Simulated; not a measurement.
# TiHg: a listed cell, distorted in several ways, part 2 of 2

Aim: see how energy, forces, stress and gap of TiHg answer to moves of single atoms, further strains and shifts, swapped elements, distortions that keep the symmetry. Nothing is relaxed unless a step says so.

DFT PBEsol, scalar-relativistic, plane waves, PAW. The steps go on from the part before.

### 6 A distortion of lower symmetry

What differs from the listed cell: strain xx, yy, zz, yz, xz, xy = -0.2, -0.2, -0.1, -2.0, +2.0, +0.8 %; atoms moved by 0.25 Å root mean square, at most 0.25 Å.

input.yaml reads:

```yaml
crystal:
  lattice:
    - [3.00370416, 0.02500479, 0.06018]
    - [0.02500479, 3.00370416, -0.06018]
    - [0.08082, -0.08082, 4.03590834]
  atoms:
    - { symbol: Ti, position: [0.4416890485, 0.5583109515, 0.4924565269] }
    - { symbol: Hg, position: [0.0583109515, -0.0583109515, 0.0075434731] }
basis:
  ecutwfc: 420
kpoints:
  mp_grid: { grid: [12, 12, 10] }
hamiltonian:
  xc: pbesol
scf:
  occupations: { method: gaussian, width: 0.1 }
output:
  forces: true
  stress: true
  eigenvalues: true
```

What it wrote:

```text
Warning: RAYON_NUM_THREADS=1 ignored (pool sized by the plan → 1); use --threads N
Engine: dft, x86_64-unknown-linux-gnu
Pseudopotentials: kind: paw
Pseudopotential: Ti, paw, valence charge 12, recommended cutoff 420 eV (normal), Ti.paw
Pseudopotential: Hg, paw, valence charge 20, recommended cutoff 420 eV (normal), Hg.paw
Functional definition: PBEsol
  exchange = pbesol_x
  correlation = pbesol_c
Crystal: 2 atoms, lattice volume = 36.381 Å³
Basis set: ecut = 420 eV, 697 PW (Γ), exchange–correlation on 48×48×54 points (8 copies of the dense FFT grid, shifted against one another)
Bands: 20, of which v1, the nominal top of the filled ones, is band 16 counted from 1 (15 counted from 0)
Symmetry: 2 space group operations
Space group: Cm (ITA 8), of the structure as read, at distance tolerance 3.3e-5 Å
k-points: 398 of 1440 (time reversal used)
Non-local potential: Ti, projectors of the file, l = 0: 3, l = 1: 2, l = 2: 3, l = 3: 1
Non-local potential: Hg, projectors of the file, l = 0: 3, l = 1: 2, l = 2: 2, l = 3: 1
PAW form: soft (Blöchl's): semilocal exchange-correlation on the pseudo side does not see the compensation charge
PAW frozen core: Ti, regenerated for the run's functional, and the local potential with it (the file was generated under x = pbe(κ = 0.804, μ = 0.2195149727645171), c = pbe(β = 0.06672455060314922))
PAW frozen core: Hg, regenerated for the run's functional, and the local potential with it (the file was generated under x = pbe(κ = 0.804, μ = 0.2195149727645171), c = pbe(β = 0.06672455060314922))
PAW one-centre angular grid: Ti, 590 points (default); XC on 64 Gauss nodes
PAW one-centre angular grid: Hg, 590 points (default); XC on 64 Gauss nodes
Initial density: superposition of atomic densities (neutral atoms: chi_scale 0, normalization atom), corrected by the library's trained network
Initial wavefunctions: pseudopotential atomic-orbital guess
Functional: x = pbesol(κ = 0.804, μ = 0.12345679012345678), c = pbesol(β = 0.046)
SCF iter   1: F=—  HF=-16141.750057 eV  |F-HF|=—  |Δ(HF+E_count)|=         —  Δρ=1.02e-2  dr2=4.95e-2  ethr=1.77e-3  ⟨swp⟩=4.0  Hψ=30238  notcnv=0
preconditioner: auto → Kerker (q_TF=auto, 2.671 Å⁻¹)  [metal: Δε(μ)=0.004 eV  Ē_g=7.667 eV  σ=0.100 eV  W_gap=0.02  n_scr=14 (ndim 8)  ℏωp=24.6 eV  f_vac=0.000  D(μ)=2.67/eV (n_scr^D=28)]
SCF iter   2: F=—  HF=-16141.741535 eV  |F-HF|=—  |Δ(HF+E_count)|=   8.52e-3  Δρ=2.55e-3  dr2=2.48e-3  ethr=1.55e-4  ⟨swp⟩=2.0  Hψ=12833  notcnv=0  defer=1
SCF iter   3: F=—  HF=-16141.741152 eV  |F-HF|=—  |Δ(HF+E_count)|=   3.84e-4  Δρ=1.25e-3  dr2=7.73e-4  ethr=7.75e-6  ⟨swp⟩=1.4  Hψ=8581  notcnv=0  defer=1
SCF iter   4: F=—  HF=-16141.740998 eV  |F-HF|=—  |Δ(HF+E_count)|=   1.53e-4  Δρ=2.82e-4  dr2=5.60e-5  ethr=2.42e-6  ⟨swp⟩=2.4  Hψ=10559  notcnv=0  defer=1
SCF iter   5: F=—  HF=-16141.740977 eV  |F-HF|=—  |Δ(HF+E_count)|=   2.08e-5  Δρ=7.70e-5  dr2=3.54e-6  ethr=1.75e-7  ⟨swp⟩=2.0  Hψ=9301  notcnv=0  defer=1
SCF iter   6: F=—  HF=-16141.740977 eV  |F-HF|=—  |Δ(HF+E_count)|=   6.68e-7  Δρ=3.13e-5  dr2=3.72e-7  ethr=1.11e-8  ⟨swp⟩=2.2  Hψ=10786  notcnv=0  defer=1
SCF iter   7: F=-16141.740977 eV  HF=-16141.740977 eV  |F-HF|=1.18e-8  |Δ(HF+E_count)|=   5.44e-8  Δρ=6.66e-6  dr2=1.94e-8  ethr=3.13e-10  ⟨swp⟩=5.1  Hψ=31820  notcnv=0
SCF 1 converged in 7 iterations: F = -16141.740977 eV  dr2 = 1.94e-8
SCF converged after 7 iterations
Free energy (F): -16141.740977 eV
Harris-Foulkes:  -16141.740977 eV  (|F-HF|=1.18e-8)
Internal energy: -16141.727017 eV  (E = F + TS)
E sigma→0 (E₀):  -16141.733997 eV
Entropy (-TS):   -0.013960 eV (-6.980 meV/atom)
Fermi energy:    16.559985 eV
--- Per-component energies (eV) ---
  E_band       = -489.212206
  E_kinetic    = 878.458589
  E_local      = -3178.805101  (includes V_loc(G=0)·N_el)
  E_nonlocal   = 82.997159
  E_hartree    = 1362.922795
  E_xc         = -317.911937
  E_vxc        = -386.261233  (∫ρ·V_xc dr)
  E_paw        = -10821.381020  (= ΣΔE_a)
  E_vpaw       = -611.446509  (= ΣTr[D̂ρ^β])
  E_aug_tail   = 0.001007  (compensation charges beyond the density's cutoff)
  E_ewald      = -4148.476545
  E_core_change = 0.468036  (= ΣΔE_core)
  E_smearing   = -0.013960  (= −TS)
  E_closure    = -0.000000  (closes the sum)
  Σ components = -16141.740977   (vs F -16141.740977, Δ=0.00e0)
--- Forces (eV/Å), atoms counted from 1 ---
  atom   1  Ti     1.31784454    -1.31784454    -0.11043998
  atom   2  Hg    -1.31784113     1.31784113     0.11044638
  max |Σ_I F_I| component: 6.40e-6 eV/Å
--- Stress (GPa, compression-positive) ---
        2.436660      -3.758297      -2.390146
       -3.758297       2.436660       2.390146
       -2.390146       2.390146       9.632779
  P = ⅓ Tr σ = 4.8354 GPa (48.354 kbar)
--- Band table (eV; the first three rows and the last of 398) ---
  k-point 0: bands = ["-99.0698", "-47.4707", "-47.4135", "-47.3685", "-40.2089", "-16.7240", "-16.3956", "-16.3637", "7.1102", "7.8857", "8.3087", "9.2816", "9.5010", "9.9387", "15.8873", "15.9931", "17.7785", "18.2686", "18.6444", "19.0646"]
  k-point 1: bands = ["-99.0698", "-47.4709", "-47.4135", "-47.3685", "-40.2087", "-16.7261", "-16.3956", "-16.3636", "7.1811", "7.8858", "8.3680", "9.2874", "9.4902", "9.9387", "15.6703", "15.8980", "17.6381", "18.2662", "18.5460", "19.0639"]
  k-point 2: bands = ["-99.0698", "-47.4713", "-47.4134", "-47.3685", "-40.2081", "-16.7315", "-16.3954", "-16.3634", "7.3593", "7.8861", "8.5685", "9.3016", "9.4614", "9.9388", "14.7628", "15.9319", "17.4391", "18.2484", "18.3695", "19.0634"]
  k-point 397: bands = ["-99.0673", "-47.4704", "-47.4494", "-47.4127", "-40.1523", "-16.6792", "-16.6259", "-16.6050", "8.0804", "8.4726", "8.5723", "9.4975", "10.6394", "14.5970", "14.7648", "15.0410", "18.0365", "18.2754", "19.7954", "21.1351"]
```

Wall time 7.2 s (1 thread of an x86-64 CPU, shared host); peak memory 0.62 GiB.

Sizes of the forces (eV/Å): Ti1 1.87, Hg2 1.87.

### 7 One atom moved

Against the listed cell: atom 2 (Hg) moved by 0.04 Å.

input.yaml reads:

```yaml
crystal:
  lattice:
    - [3.009, 0.0, 0.0]
    - [0.0, 3.009, 0.0]
    - [0.0, 0.0, 4.041]
  atoms:
    - { symbol: Ti, position: [0.5, 0.5, 0.5] }
    - { symbol: Hg, position: [0.0, 0.0149551346, 0.0] }
basis:
  ecutwfc: 420
kpoints:
  mp_grid: { grid: [12, 12, 10] }
hamiltonian:
  xc: pbesol
scf:
  occupations: { method: gaussian, width: 0.1 }
output:
  forces: true
  stress: true
  eigenvalues: true
```

What it wrote:

```text
Warning: RAYON_NUM_THREADS=1 ignored (pool sized by the plan → 1); use --threads N
[... 7 set-up lines as earlier in the session ...]
Crystal: 2 atoms, lattice volume = 36.588 Å³
Basis set: ecut = 420 eV, 709 PW (Γ), exchange–correlation on 48×48×60 points (8 copies of the dense FFT grid, shifted against one another)
Bands: 20, of which v1, the nominal top of the filled ones, is band 16 counted from 1 (15 counted from 0)
Symmetry: 4 space group operations
Space group: Pmm2 (ITA 25), of the structure as read, at distance tolerance 3.3e-5 Å
k-points: 294 of 1440 (time reversal used)
[... 10 set-up lines as earlier in the session ...]
SCF iter   1: F=—  HF=-16142.185907 eV  |F-HF|=—  |Δ(HF+E_count)|=         —  Δρ=8.54e-3  dr2=3.23e-2  ethr=1.77e-3  ⟨swp⟩=4.1  Hψ=22123  notcnv=0
preconditioner: auto → Kerker (q_TF=auto, 2.668 Å⁻¹)  [metal: Δε(μ)=0.001 eV  Ē_g=7.475 eV  σ=0.100 eV  W_gap=0.01  n_scr=14 (ndim 8)  ℏωp=24.6 eV  f_vac=0.000  D(μ)=2.80/eV (n_scr^D=28)]
SCF iter   2: F=—  HF=-16142.179912 eV  |F-HF|=—  |Δ(HF+E_count)|=   6.00e-3  Δρ=1.88e-3  dr2=1.03e-3  ethr=1.01e-4  ⟨swp⟩=2.0  Hψ=9678  notcnv=0  defer=4
SCF iter   3: F=—  HF=-16142.179726 eV  |F-HF|=—  |Δ(HF+E_count)|=   1.86e-4  Δρ=8.37e-4  dr2=2.22e-4  ethr=3.21e-6  ⟨swp⟩=2.5  Hψ=8170  notcnv=0  defer=4
SCF iter   4: F=—  HF=-16142.179690 eV  |F-HF|=—  |Δ(HF+E_count)|=   3.53e-5  Δρ=1.53e-4  dr2=1.22e-5  ethr=6.95e-7  ⟨swp⟩=2.0  Hψ=8270  notcnv=0  defer=4
SCF iter   5: F=—  HF=-16142.179689 eV  |F-HF|=—  |Δ(HF+E_count)|=   1.28e-6  Δρ=5.10e-5  dr2=1.63e-6  ethr=3.80e-8  ⟨swp⟩=2.1  Hψ=7079  notcnv=0  defer=4
SCF iter   6: F=—  HF=-16142.179689 eV  |F-HF|=—  |Δ(HF+E_count)|=   4.99e-7  Δρ=2.06e-5  dr2=2.34e-7  ethr=5.08e-9  ⟨swp⟩=2.2  Hψ=7937  notcnv=0  defer=4
SCF iter   7: F=-16142.179689 eV  HF=-16142.179689 eV  |F-HF|=2.73e-9  |Δ(HF+E_count)|=   4.24e-8  Δρ=3.78e-6  dr2=5.55e-9  ethr=3.13e-10  ⟨swp⟩=5.1  Hψ=22918  notcnv=0
SCF 1 converged in 7 iterations: F = -16142.179689 eV  dr2 = 5.55e-9
SCF converged after 7 iterations
Free energy (F): -16142.179689 eV
Harris-Foulkes:  -16142.179689 eV  (|F-HF|=2.73e-9)
Internal energy: -16142.165633 eV  (E = F + TS)
E sigma→0 (E₀):  -16142.172661 eV
Entropy (-TS):   -0.014055 eV (-7.028 meV/atom)
Fermi energy:    16.424183 eV
--- Per-component energies (eV) ---
  E_band       = -490.070074
  E_kinetic    = 875.752027
  E_local      = -3134.557652  (includes V_loc(G=0)·N_el)
  E_nonlocal   = 83.012695
  E_hartree    = 1340.732704
  E_xc         = -317.143257
  E_vxc        = -385.241997  (∫ρ·V_xc dr)
  E_paw        = -10820.908642  (= ΣΔE_a)
  E_vpaw       = -610.501323  (= ΣTr[D̂ρ^β])
  E_aug_tail   = 0.000997  (compensation charges beyond the density's cutoff)
  E_ewald      = -4169.522541
  E_core_change = 0.468036  (= ΣΔE_core)
  E_smearing   = -0.014055  (= −TS)
  E_closure    = -0.000000  (closes the sum)
  Σ components = -16142.179689   (vs F -16142.179689, Δ=0.00e0)
--- Forces (eV/Å), atoms counted from 1 ---
  atom   1  Ti     0.00000000     0.13081739     0.00000000
  atom   2  Hg     0.00000000    -0.13082037    -0.00000000
  max |Σ_I F_I| component: 2.98e-6 eV/Å
--- Stress (GPa, compression-positive) ---
       -2.921165      -0.000000       0.000000
       -0.000000      -2.942315       0.000000
        0.000000       0.000000      -2.648345
  P = ⅓ Tr σ = -2.8373 GPa (-28.373 kbar)
--- Band table (eV; the first three rows and the last of 294) ---
  k-point 0: bands = ["-99.0281", "-47.3868", "-47.3640", "-47.3637", "-40.3914", "-16.8922", "-16.5437", "-16.5432", "7.0357", "7.8998", "8.3795", "9.4626", "9.4650", "9.9462", "15.9878", "16.1414", "17.6497", "18.4028", "18.4052", "18.9378"]
  k-point 1: bands = ["-99.0281", "-47.3869", "-47.3640", "-47.3637", "-40.3913", "-16.8940", "-16.5438", "-16.5432", "7.1078", "7.9068", "8.4430", "9.4668", "9.4690", "9.9479", "15.7661", "15.9598", "17.5066", "18.3179", "18.3193", "18.9311"]
  k-point 2: bands = ["-99.0281", "-47.3872", "-47.3639", "-47.3637", "-40.3909", "-16.8989", "-16.5439", "-16.5434", "7.2937", "7.9251", "8.6507", "9.4779", "9.4795", "9.9523", "14.7569", "15.8870", "17.3387", "18.1104", "18.1116", "18.9135"]
  k-point 293: bands = ["-99.0256", "-47.4065", "-47.4062", "-47.3799", "-40.3365", "-16.8492", "-16.7749", "-16.7743", "8.0719", "8.6146", "8.6158", "9.7641", "10.6646", "14.3673", "14.7330", "14.7364", "17.7000", "18.0472", "19.6491", "22.1636"]
```

Wall time 5.1 s (1 thread of an x86-64 CPU, shared host); peak memory 0.56 GiB.

Sizes of the forces (eV/Å): Ti1 0.13, Hg2 0.13.

### 8 A distortion that keeps the symmetry

The change: strain xx, yy, zz, yz, xz, xy = -4.5, -4.5, +4.5, +0.0, +0.0, +0.0 %.

input.yaml reads:

```yaml
crystal:
  lattice:
    - [2.87437734, 0.0, 0.0]
    - [0.0, 2.87437734, 0.0]
    - [0.0, 0.0, 4.22389566]
  atoms:
    - { symbol: Ti, position: [0.5, 0.5, 0.5] }
    - { symbol: Hg, position: [0.0, 0.0, 0.0] }
basis:
  ecutwfc: 420
kpoints:
  mp_grid: { grid: [14, 14, 10] }
hamiltonian:
  xc: pbesol
scf:
  occupations: { method: gaussian, width: 0.1 }
output:
  forces: true
  stress: true
  eigenvalues: true
  populations: true
```

What it wrote:

```text
Warning: RAYON_NUM_THREADS=1 ignored (pool sized by the plan → 1); use --threads N
[... 7 set-up lines as earlier in the session ...]
Crystal: 2 atoms, lattice volume = 34.898 Å³
Basis set: ecut = 420 eV, 675 PW (Γ), exchange–correlation on 40×40×60 points (8 copies of the dense FFT grid, shifted against one another)
Bands: 20, of which v1, the nominal top of the filled ones, is band 16 counted from 1 (15 counted from 0)
[... 2 set-up lines as earlier in the session ...]
k-points: 216 of 1960
[... 10 set-up lines as earlier in the session ...]
SCF iter   1: F=—  HF=-16142.171678 eV  |F-HF|=—  |Δ(HF+E_count)|=         —  Δρ=9.44e-3  dr2=3.94e-2  ethr=1.77e-3  ⟨swp⟩=4.2  Hψ=16183  notcnv=0
preconditioner: auto → Kerker (q_TF=auto, 2.689 Å⁻¹)  [metal: Δε(μ)=0.013 eV  Ē_g=7.810 eV  σ=0.100 eV  W_gap=0.07  n_scr=14 (ndim 8)  ℏωp=25.1 eV  f_vac=0.000  D(μ)=2.16/eV (n_scr^D=20)]
SCF iter   2: F=—  HF=-16142.164296 eV  |F-HF|=—  |Δ(HF+E_count)|=   7.38e-3  Δρ=2.34e-3  dr2=1.74e-3  ethr=1.23e-4  ⟨swp⟩=2.0  Hψ=7022  notcnv=0  defer=6
SCF iter   3: F=—  HF=-16142.163976 eV  |F-HF|=—  |Δ(HF+E_count)|=   3.20e-4  Δρ=1.02e-3  dr2=3.37e-4  ethr=5.42e-6  ⟨swp⟩=2.4  Hψ=5730  notcnv=0  defer=6
SCF iter   4: F=—  HF=-16142.163927 eV  |F-HF|=—  |Δ(HF+E_count)|=   4.86e-5  Δρ=1.79e-4  dr2=1.45e-5  ethr=1.05e-6  ⟨swp⟩=2.1  Hψ=6077  notcnv=0  defer=6
SCF iter   5: F=—  HF=-16142.163882 eV  |F-HF|=—  |Δ(HF+E_count)|=   4.53e-5  Δρ=4.58e-5  dr2=1.53e-6  ethr=4.54e-8  ⟨swp⟩=2.0  Hψ=4897  notcnv=0  defer=6
SCF iter   6: F=—  HF=-16142.163881 eV  |F-HF|=—  |Δ(HF+E_count)|=   3.94e-7  Δρ=2.19e-5  dr2=2.55e-7  ethr=4.79e-9  ⟨swp⟩=2.3  Hψ=6124  notcnv=0  defer=6
SCF iter   7: F=-16142.163881 eV  HF=-16142.163881 eV  |F-HF|=4.38e-9  |Δ(HF+E_count)|=   5.02e-8  Δρ=4.46e-6  dr2=8.00e-9  ethr=3.13e-10  ⟨swp⟩=5.1  Hψ=16835  notcnv=0
SCF 1 converged in 7 iterations: F = -16142.163881 eV  dr2 = 8.00e-9
SCF converged after 7 iterations
Free energy (F): -16142.163881 eV
Harris-Foulkes:  -16142.163881 eV  (|F-HF|=4.38e-9)
Internal energy: -16142.153171 eV  (E = F + TS)
E sigma→0 (E₀):  -16142.158526 eV
Entropy (-TS):   -0.010710 eV (-5.355 meV/atom)
Fermi energy:    17.424041 eV
--- Per-component energies (eV) ---
  E_band       = -460.978898
  E_kinetic    = 878.074210
  E_local      = -3050.758220  (includes V_loc(G=0)·N_el)
  E_nonlocal   = 82.923387
  E_hartree    = 1312.968616
  E_xc         = -318.093244
  E_vxc        = -386.514363  (∫ρ·V_xc dr)
  E_paw        = -10821.027538  (= ΣΔE_a)
  E_vpaw       = -610.641669  (= ΣTr[D̂ρ^β])
  E_aug_tail   = 0.001012  (compensation charges beyond the density's cutoff)
  E_ewald      = -4226.709430
  E_core_change = 0.468036  (= ΣΔE_core)
  E_smearing   = -0.010710  (= −TS)
  E_closure    = -0.000000  (closes the sum)
  Σ components = -16142.163881   (vs F -16142.163881, Δ=0.00e0)
--- Forces (eV/Å), atoms counted from 1 ---
  atom   1  Ti     0.00000000    -0.00000000     0.00000000
  atom   2  Hg    -0.00000000     0.00000000     0.00000000
  max |Σ_I F_I| component: 3.16e-30 eV/Å
--- Stress (GPa, compression-positive) ---
        4.610716       0.000000       0.000000
        0.000000       4.610716       0.000000
        0.000000       0.000000      -0.911124
  P = ⅓ Tr σ = 2.7701 GPa (27.701 kbar)
--- Band table (eV; the first three rows and the last of 216) ---
  k-point 0: bands = ["-98.1883", "-46.5448", "-46.5148", "-46.5148", "-39.2765", "-15.8112", "-15.3519", "-15.3519", "7.5033", "8.3893", "9.1350", "10.4318", "10.4318", "11.0366", "16.7691", "16.7767", "17.6321", "19.6236", "19.6236", "20.3400"]
  k-point 1: bands = ["-98.1883", "-46.5448", "-46.5148", "-46.5148", "-39.2764", "-15.8127", "-15.3520", "-15.3520", "7.5610", "8.3938", "9.1974", "10.4379", "10.4379", "11.0375", "16.2404", "16.7547", "17.7282", "19.5555", "19.5555", "20.3359"]
  k-point 2: bands = ["-98.1883", "-46.5450", "-46.5148", "-46.5148", "-39.2760", "-15.8167", "-15.3522", "-15.3522", "7.7106", "8.4057", "9.3957", "10.4539", "10.4539", "11.0399", "15.1664", "16.6976", "17.7728", "19.3858", "19.3858", "20.3253"]
  k-point 215: bands = ["-98.1830", "-46.5907", "-46.5907", "-46.5312", "-39.1821", "-15.7287", "-15.7044", "-15.7044", "8.5758", "9.3657", "9.3657", "10.6102", "11.8859", "15.1616", "15.7867", "15.7867", "18.9682", "19.6209", "21.1835", "23.0434"]
--- Löwdin populations: 2 sites ---
  site symbol       q [e]
     0     Ti     12.1472
     1     Hg     19.1683
  spilling = 0.021389 (of n_electrons = 32.000000)
```

Wall time 2.6 s (1 thread of an x86-64 CPU, shared host); peak memory 0.46 GiB.

By site:

```
atom  Löwdin electrons
 Ti1             12.15
 Hg2             19.17
```

The Löwdin counts miss 0.68 of the 32 electrons, which the atomic orbitals do not span, so they are no charges.

### 9 Summary of results

This closing draws on all 2 parts.

```
step                                                case  energy (meV/atom)  pressure (GPa)  largest force (eV/Å)  gap on the mesh (eV)
   3  substitution of an element, cell strained: Hg → Mg                n/a             2.1                  0.00                  0.00
   5         one element swapped, cell strained: Ti → Zr                n/a            -1.3                  0.00                  0.00
   6                      a distortion of lower symmetry               +0.0             4.8                  1.87                  0.00
   7                                      one atom moved             -219.3            -2.8                  0.13                  0.00
   8                a distortion that keeps the symmetry            -212.3*             2.8                  0.00                  0.00
```

Energies are counted from step 6, with the smearing taken to zero; a star marks another k mesh, which can shift energies by itself, so starred rows don't rank against the others. Other atoms or functionals have another zero of energy (n/a). A gap of 0.00 means none on the mesh at this level.

What this shows: Among the distorted cells of the listed formula and level the largest force, 1.87 eV/Å, comes in step 6, shared by 2 atoms. The distorted cells of the listed formula and level show no gap on the mesh. The runs treat Hg without spin-orbit coupling.
